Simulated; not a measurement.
# Mg: a listed cell, distorted in several ways

A set of self-consistent runs on Mg under random distortions, further strains and shifts, distortions that keep the symmetry, to map its energy surface near the listed cell.

Computed with an electronic-structure code (DFT PBE, scalar-relativistic, plane waves, PAW, unless a step's input says otherwise).

**1. The system as given**

Symmetry: Fm-3m, No. 225, cubic system. Conventional cell: a = 4.489 Å, b = 4.489 Å, c = 4.489 Å, α = 90.00°, β = 90.00°, γ = 90.00°. Mg (site symmetry m-3m) is surrounded by 12 Mg at 3.17 Å.

As a file:

```cif
data_structure
_symmetry_space_group_name_H-M 'Fm-3m'
_symmetry_Int_Tables_number 225
_cell_length_a 4.4885
_cell_length_b 4.4885
_cell_length_c 4.4885
_cell_angle_alpha 90.000
_cell_angle_beta 90.000
_cell_angle_gamma 90.000
_cell_volume 90.43
loop_
_atom_site_label
_atom_site_type_symbol
_atom_site_symmetry_multiplicity
_atom_site_Wyckoff_symbol
_atom_site_fract_x
_atom_site_fract_y
_atom_site_fract_z
_atom_site_occupancy
Mg1 Mg 4 a 0.00000 0.00000 0.00000 1
```

The structure comes from the Materials Project (structure only).

**2. A change within a subgroup**

Against the listed cell: strain xx, yy, zz, yz, xz, xy = +3.7, +3.7, +3.9, +0.0, +0.0, -2.0 %.

The input, input.yaml:

```yaml
crystal:
  lattice:
    - [-0.04488512, 2.3277423232, 2.3311087072]
    - [2.3277423232, -0.04488512, 2.3311087072]
    - [2.2828572032, 2.2828572032, 0.0]
  atoms:
    - { symbol: Mg, position: [0.0, 0.0, 0.0] }
basis:
  ecutwfc: 420
kpoints:
  mp_grid: { grid: [14, 14, 14] }
hamiltonian:
  xc: pbe
scf:
  occupations: { method: gaussian, width: 0.1 }
output:
  forces: true
  stress: true
  eigenvalues: true
  populations: true
```

Started as:

```sh
$ dft run input.yaml --threads 1 --pin off --max-ram 1331MiB --backend cpu --events-out ev --progress --plain --runs-dir out
```

What it wrote, shortened:

```text
Warning: RAYON_NUM_THREADS=1 ignored (pool sized by the plan → 1); use --threads N
[...]
Pseudopotentials: kind: paw
Pseudopotential: Mg, paw, valence charge 10, recommended cutoff 420 eV (normal), Mg.paw
Functional definition: PBE
[...]
Crystal: 1 atoms, lattice volume = 25.252 Å³
Basis set: ecut = 420 eV, 519 PW (Γ), exchange–correlation on 48×48×48 points (8 copies of the dense FFT grid, shifted against one another)
Bands: 9, of which v1, the nominal top of the filled ones, is band 5 counted from 1 (4 counted from 0)
Symmetry: 8 space group operations
Space group: Immm (ITA 71), of the structure as read, at distance tolerance 2.9e-5 Å
k-points: 428 of 2744
[...]
SCF iter   1: F=—  HF=-1923.773397 eV  |F-HF|=—  |Δ(HF+E_count)|=         —  Δρ=5.80e-4  dr2=6.91e-5  ethr=1.77e-3  ⟨swp⟩=5.5  Hψ=26967  notcnv=0
[...]
SCF iter   6: F=-1923.773519 eV  HF=-1923.773519 eV  |F-HF|=1.67e-10  |Δ(HF+E_count)|=   3.73e-9  Δρ=9.54e-7  dr2=9.31e-11  ethr=3.43e-11  ⟨swp⟩=1.8  Hψ=11673  notcnv=0
[...]
SCF converged after 6 iterations
Free energy (F): -1923.773519 eV
[...]
E sigma→0 (E₀):  -1923.772474 eV
Entropy (-TS):   -0.002089 eV (-2.089 meV/atom)
Fermi energy:    4.885838 eV
[...]
--- Forces (eV/Å), atoms counted from 1 ---
  atom   1  Mg     0.00000000     0.00000000     0.00000000
[...]
--- Stress (GPa, compression-positive) ---
       -2.450636       1.145158       0.000000
        1.145158      -2.450636       0.000000
        0.000000       0.000000      -2.653232
  P = ⅓ Tr σ = -2.5182 GPa (-25.182 kbar)
--- Band table (eV; the first three rows and the last of 428) ---
  k-point 0: bands = ["-71.2321", "-37.9777", "-37.9753", "-37.9727", "-1.6323", "16.1895", "16.6152", "17.1440", "17.6009"]
[...]
--- Löwdin populations: 1 site ---
  site symbol       q [e]
     0     Mg      9.4915
  spilling = 0.050848 (of n_electrons = 10.000000)
```

Wall time 12 s (1 thread of an x86-64 CPU, shared host); peak memory 0.37 GiB.

Site by site:

```csv
atom,Löwdin electrons
Mg1,9.49
```

The Löwdin counts miss 0.51 of the 10 electrons, which the atomic orbitals do not span, so they are no charges.

**3. Changed: dr2_threshold 1.0e-11**

Edit input.yaml of step 2 so:

```diff
@@ -15,6 +15,6 @@
   occupations: { method: gaussian, width: 0.1 }
+  convergence: { dr2_threshold: 1.0e-11 }
 output:
   forces: true
+  eigenvalues: true
   stress: true
-  eigenvalues: true
-  populations: true
```

Started as:

```sh
$ dft run input.yaml --threads 1 --pin off --max-ram 1331MiB --backend cpu --events-out ev --progress --plain --runs-dir out
```

What it wrote, shortened:

```text
Warning: RAYON_NUM_THREADS=1 ignored (pool sized by the plan → 1); use --threads N
[...]
[... 3 set-up lines as earlier in the session ...]
[...]
Crystal: 1 atoms, lattice volume = 25.252 Å³
Basis set: ecut = 420 eV, 519 PW (Γ), exchange–correlation on 48×48×48 points (8 copies of the dense FFT grid, shifted against one another)
Bands: 9, of which v1, the nominal top of the filled ones, is band 5 counted from 1 (4 counted from 0)
[... 2 set-up lines as earlier in the session ...]
k-points: 428 of 2744
[...]
SCF iter   1: F=—  HF=-1923.773397 eV  |F-HF|=—  |Δ(HF+E_count)|=         —  Δρ=5.80e-4  dr2=6.91e-5  ethr=1.77e-3  ⟨swp⟩=5.5  Hψ=26967  notcnv=0
[...]
SCF iter   8: F=-1923.773519 eV  HF=-1923.773519 eV  |F-HF|=2.27e-13  |Δ(HF+E_count)|=  8.64e-12  Δρ=6.05e-9  dr2=3.59e-15  ethr=1.00e-12  ⟨swp⟩=4.2  Hψ=12096  notcnv=0
[...]
SCF converged after 8 iterations
Free energy (F): -1923.773519 eV
[...]
E sigma→0 (E₀):  -1923.772474 eV
Entropy (-TS):   -0.002089 eV (-2.089 meV/atom)
Fermi energy:    4.885839 eV
[...]
--- Forces (eV/Å), atoms counted from 1 ---
  atom   1  Mg     0.00000000     0.00000000     0.00000000
[...]
--- Stress (GPa, compression-positive) ---
       -2.450625       1.145159       0.000000
        1.145159      -2.450625       0.000000
        0.000000       0.000000      -2.653221
  P = ⅓ Tr σ = -2.5182 GPa (-25.182 kbar)
--- Band table (eV; the first three rows and the last of 428) ---
  k-point 0: bands = ["-71.2321", "-37.9776", "-37.9753", "-37.9726", "-1.6323", "16.1895", "16.6152", "17.1440", "17.6009"]
[...]
```

Wall time 10 s (1 thread of an x86-64 CPU, shared host); peak memory 0.38 GiB.

```csv
run,ending,energy change,pressure (GPa),gap (eV),force (eV/Å),cycles,time
step 2,converged,0,-2.5,0.00,0.00,6,12 s
variant,converged,0.0 meV/atom,-2.5,0.00,0.00,8,10 s
```

With the changed convergence setting the energy agrees within 0.5 meV/atom. Cost: 8 SCF cycles against 6.

**4. A change within a subgroup**

The change: strain xx, yy, zz, yz, xz, xy = -3.6, -3.6, -3.6, -6.0, -6.0, -6.0 %.

The input, input.yaml:

```yaml
crystal:
  lattice:
    - [-0.26931072, 2.0290318496, 2.0290318496]
    - [2.0290318496, -0.26931072, 2.0290318496]
    - [2.0290318496, 2.0290318496, -0.26931072]
  atoms:
    - { symbol: Mg, position: [0.0, 0.0, 0.0] }
basis:
  ecutwfc: 420
kpoints:
  mp_grid: { grid: [15, 15, 15] }
hamiltonian:
  xc: pbe
scf:
  occupations: { method: gaussian, width: 0.1 }
output:
  forces: true
  stress: true
  eigenvalues: true
```

Started as:

```sh
$ dft run input.yaml --threads 1 --pin off --max-ram 1331MiB --backend cpu --events-out ev --progress --plain --runs-dir out
```

What it wrote, shortened:

```text
Warning: RAYON_NUM_THREADS=1 ignored (pool sized by the plan → 1); use --threads N
[...]
[... 3 set-up lines as earlier in the session ...]
[...]
Crystal: 1 atoms, lattice volume = 20.014 Å³
Basis set: ecut = 420 eV, 391 PW (Γ), exchange–correlation on 40×40×40 points (8 copies of the dense FFT grid, shifted against one another)
Bands: 9, of which v1, the nominal top of the filled ones, is band 5 counted from 1 (4 counted from 0)
Symmetry: 12 space group operations
Space group: R-3m (ITA 166), of the structure as read, at distance tolerance 2.7e-5 Å
k-points: 344 of 3375
[...]
SCF iter   1: F=—  HF=-1923.617490 eV  |F-HF|=—  |Δ(HF+E_count)|=         —  Δρ=6.51e-4  dr2=7.67e-5  ethr=1.77e-3  ⟨swp⟩=5.3  Hψ=21678  notcnv=0
[...]
SCF iter   6: F=-1923.617654 eV  HF=-1923.617654 eV  |F-HF|=4.38e-9  |Δ(HF+E_count)|=   1.02e-7  Δρ=6.30e-6  dr2=4.09e-9  ethr=1.00e-9  ⟨swp⟩=5.1  Hψ=14495  notcnv=0
[...]
SCF converged after 6 iterations
Free energy (F): -1923.617654 eV
[...]
E sigma→0 (E₀):  -1923.616348 eV
Entropy (-TS):   -0.002612 eV (-2.612 meV/atom)
Fermi energy:    6.777818 eV
[...]
--- Forces (eV/Å), atoms counted from 1 ---
  atom   1  Mg     0.00000000     0.00000000    -0.00000000
[...]
--- Stress (GPa, compression-positive) ---
        8.456429       4.574652       4.574652
        4.574652       8.456429       4.574652
        4.574652       4.574652       8.456429
  P = ⅓ Tr σ = 8.4564 GPa (84.564 kbar)
--- Band table (eV; the first three rows and the last of 344) ---
  k-point 0: bands = ["-68.9847", "-35.7078", "-35.7078", "-35.7017", "-0.6957", "18.3088", "18.3088", "20.8552", "20.8834"]
[...]
```

It took 6.5 s on 1 thread of an x86-64 CPU, shared host; peak memory 0.35 GiB.

**5. Changing settings: basis.precision f64, eigensolver.kind davidson, mixing.algorithm anderson, mixing.beta 0.05**

Edit input.yaml of step 4 so:

```diff
@@ -9,2 +9,3 @@
   ecutwfc: 420
+  precision: f64
 kpoints:
@@ -15,5 +16,7 @@
   occupations: { method: gaussian, width: 0.1 }
+  eigensolver: { kind: davidson }
+  mixing: { algorithm: anderson, beta: 0.05 }
 output:
   forces: true
+  eigenvalues: true
   stress: true
-  eigenvalues: true
```

Started as:

```sh
$ dft run input.yaml --threads 1 --pin off --max-ram 1331MiB --backend cpu --events-out ev --progress --plain --runs-dir out
```

What it wrote, shortened:

```text
Warning: RAYON_NUM_THREADS=1 ignored (pool sized by the plan → 1); use --threads N
[...]
[... 3 set-up lines as earlier in the session ...]
[...]
Crystal: 1 atoms, lattice volume = 20.014 Å³
Basis set: ecut = 420 eV, 391 PW (Γ), exchange–correlation on 40×40×40 points (8 copies of the dense FFT grid, shifted against one another)
Bands: 9, of which v1, the nominal top of the filled ones, is band 5 counted from 1 (4 counted from 0)
[... 2 set-up lines as earlier in the session ...]
k-points: 344 of 3375
[...]
SCF iter   1: F=—  HF=-1923.617621 eV  |F-HF|=—  |Δ(HF+E_count)|=         —  Δρ=7.29e-4  dr2=1.06e-4  ethr=1.77e-3  ⟨swp⟩=8.0  Hψ=15514  notcnv=1
[...]
SCF iter   7: F=-1923.617654 eV  HF=-1923.617654 eV  |F-HF|=1.88e-8  |Δ(HF+E_count)|=   7.38e-7  Δρ=1.15e-5  dr2=1.16e-8  ethr=5.75e-9  ⟨swp⟩=3.0  Hψ=6558  notcnv=0
[...]
SCF converged after 7 iterations
Stability not checked: this state was not tested for a lower state beside it, because the mixer in use, unlike msr1, does not test its closes by its own steps (another_mixer; see scf.mixing.algorithm and scf.lower_state_search)
Free energy (F): -1923.617654 eV
[...]
E sigma→0 (E₀):  -1923.616348 eV
Entropy (-TS):   -0.002612 eV (-2.612 meV/atom)
Fermi energy:    6.777850 eV
[...]
--- Forces (eV/Å), atoms counted from 1 ---
  atom   1  Mg     0.00000000     0.00000000    -0.00000000
[...]
--- Stress (GPa, compression-positive) ---
        8.456660       4.574653       4.574653
        4.574653       8.456660       4.574653
        4.574653       4.574653       8.456660
  P = ⅓ Tr σ = 8.4567 GPa (84.567 kbar)
--- Band table (eV; the first three rows and the last of 344) ---
  k-point 0: bands = ["-68.9839", "-35.7070", "-35.7070", "-35.7008", "-0.6957", "18.3088", "18.3088", "20.8552", "20.8834"]
[...]
```

Wall time 9.9 s (1 thread of an x86-64 CPU, shared host); peak memory 0.32 GiB.

```csv
run,ending,energy change,pressure (GPa),gap (eV),force (eV/Å),cycles,time
step 4,converged,0,8.5,0.00,0.00,6,6.5 s
variant,converged,0.0 meV/atom,8.5,0.00,0.00,7,9.9 s
```

With the changed arithmetic precision, solver and mixing the energy agrees within 0.5 meV/atom. Cost: 7 SCF cycles against 6, 9.9 s against 6.5 s.

**6. Random moves and strain, cell strained**

What differs from the listed cell: strain xx, yy, zz, yz, xz, xy = -2.0, -3.4, -3.6, -0.1, +1.0, +0.7 %.

The input, input.yaml:

```yaml
crystal:
  lattice:
    - [0.037950369, 2.1654377293, 2.1594231232]
    - [2.221611457, 0.0124331782, 2.1849403139]
    - [2.214721591, 2.1840650541, 0.0193230442]
  atoms:
    - { symbol: Mg, position: [0.0, 0.0, 0.0] }
basis:
  ecutwfc: 420
kpoints:
  mp_grid: { grid: [14, 14, 14] }
hamiltonian:
  xc: pbe
scf:
  occupations: { method: gaussian, width: 0.1 }
output:
  forces: true
  stress: true
  eigenvalues: true
  write_density: true
  write_potential: true
  elf: true
  volumetric_format: npy
```

Started as:

```sh
$ dft run input.yaml --threads 1 --pin off --max-ram 1331MiB --backend cpu --events-out ev --progress --plain --runs-dir out
```

What it wrote, shortened:

```text
Warning: RAYON_NUM_THREADS=1 ignored (pool sized by the plan → 1); use --threads N
[...]
[... 3 set-up lines as earlier in the session ...]
[...]
Crystal: 1 atoms, lattice volume = 20.623 Å³
Basis set: ecut = 420 eV, 409 PW (Γ), exchange–correlation on 48×48×48 points (8 copies of the dense FFT grid, shifted against one another)
Bands: 9, of which v1, the nominal top of the filled ones, is band 5 counted from 1 (4 counted from 0)
Symmetry: 2 space group operations
Space group: P-1 (ITA 2), of the structure as read, at distance tolerance 2.7e-5 Å
k-points: 1376 of 2744
[...]
SCF iter   1: F=—  HF=-1923.755651 eV  |F-HF|=—  |Δ(HF+E_count)|=         —  Δρ=5.94e-4  dr2=4.89e-5  ethr=1.77e-3  ⟨swp⟩=5.4  Hψ=86751  notcnv=0
[...]
SCF iter   6: F=-1923.755735 eV  HF=-1923.755735 eV  |F-HF|=9.09e-12  |Δ(HF+E_count)|=  1.03e-10  Δρ=4.95e-7  dr2=4.81e-11  ethr=1.96e-11  ⟨swp⟩=4.1  Hψ=56214  notcnv=0
[...]
SCF converged after 6 iterations
Free energy (F): -1923.755735 eV
[...]
E sigma→0 (E₀):  -1923.754926 eV
Entropy (-TS):   -0.001618 eV (-1.618 meV/atom)
Fermi energy:    6.559455 eV
[...]
--- Forces (eV/Å), atoms counted from 1 ---
  atom   1  Mg     0.00000000     0.00000000     0.00000000
[...]
--- Stress (GPa, compression-positive) ---
        4.902627      -0.673769      -0.975807
       -0.673769       5.244509       0.104934
       -0.975807       0.104934       5.347770
  P = ⅓ Tr σ = 5.1650 GPa (51.650 kbar)
--- Band table (eV; the first three rows and the last of 1376) ---
  k-point 0: bands = ["-69.2643", "-35.9942", "-35.9935", "-35.9907", "-0.8313", "19.2345", "19.5867", "19.9543", "21.6060"]
[...]
```

Run time: 37 s. Hardware: 1 thread of an x86-64 CPU, shared host; peak memory 0.53 GiB.

Density in a lattice plane of the grid's cell (edges 3.06 and 3.11 Å, at 0.000 of the third edge), which holds Mg.

Values in e/Å³, 12 rows by 12 columns:
```
19.28 18.06  7.17  0.77  0.17  0.12  0.11  0.11  0.12  0.16  1.32  7.92
 4.69  6.87  4.05  0.77  0.19  0.12  0.11  0.11  0.11  0.12  0.24  1.27
 0.29  0.67  0.70  0.33  0.16  0.12  0.11  0.11  0.11  0.11  0.12  0.15
 0.13  0.16  0.18  0.16  0.13  0.12  0.11  0.11  0.11  0.11  0.11  0.11
 0.11  0.11  0.12  0.12  0.12  0.11  0.11  0.11  0.11  0.11  0.11  0.11
 0.11  0.11  0.11  0.11  0.11  0.11  0.11  0.11  0.11  0.11  0.11  0.11
 0.11  0.11  0.11  0.11  0.11  0.11  0.11  0.11  0.12  0.12  0.12  0.11
 0.13  0.11  0.11  0.11  0.11  0.11  0.11  0.12  0.13  0.16  0.18  0.16
 0.29  0.15  0.12  0.11  0.11  0.11  0.11  0.12  0.16  0.33  0.70  0.67
 4.69  1.27  0.24  0.12  0.11  0.11  0.11  0.12  0.19  0.77  4.05  6.87
19.28  7.92  1.32  0.16  0.12  0.11  0.11  0.12  0.17  0.77  7.17 18.06
31.42 19.56  4.97  0.32  0.13  0.11  0.11  0.11  0.13  0.32  4.97 19.56
```
Columns run along the first of these edges and rows up along the second, over one cell in 12 and 12 even steps from the bottom left corner. Atoms in the plane (fractional): Mg at (0.00, 0.00).

ELF in the same plane.

Values, 12 rows by 12 columns:
```
0.30 0.32 0.42 0.26 0.07 0.25 0.54 0.51 0.25 0.06 0.24 0.38
0.39 0.41 0.41 0.26 0.07 0.18 0.49 0.57 0.47 0.19 0.09 0.24
0.12 0.24 0.24 0.13 0.06 0.17 0.47 0.58 0.58 0.48 0.19 0.06
0.11 0.07 0.07 0.06 0.10 0.26 0.50 0.59 0.60 0.58 0.47 0.26
0.40 0.28 0.20 0.19 0.27 0.42 0.55 0.59 0.59 0.58 0.56 0.51
0.55 0.54 0.50 0.48 0.51 0.55 0.58 0.55 0.51 0.48 0.50 0.54
0.40 0.51 0.56 0.58 0.59 0.59 0.55 0.42 0.27 0.19 0.20 0.28
0.11 0.26 0.47 0.58 0.60 0.59 0.50 0.26 0.10 0.06 0.07 0.07
0.12 0.06 0.19 0.48 0.58 0.58 0.47 0.17 0.06 0.13 0.24 0.24
0.39 0.24 0.09 0.19 0.47 0.57 0.49 0.18 0.07 0.26 0.41 0.41
0.30 0.38 0.24 0.06 0.25 0.51 0.54 0.25 0.07 0.26 0.42 0.32
0.18 0.30 0.39 0.14 0.10 0.39 0.56 0.39 0.10 0.14 0.39 0.30
```
Columns run along the first of these edges and rows up along the second, over one cell in 12 and 12 even steps from the bottom left corner. Atoms in the plane (fractional): Mg at (0.00, 0.00).

Both are smooth fields of the valence electrons: close to the nuclei they are not physical.

The highest ELF values outside the cores: 0.64 between the atoms, 1.7 Å from Mg.

[end of part 1 of 2]
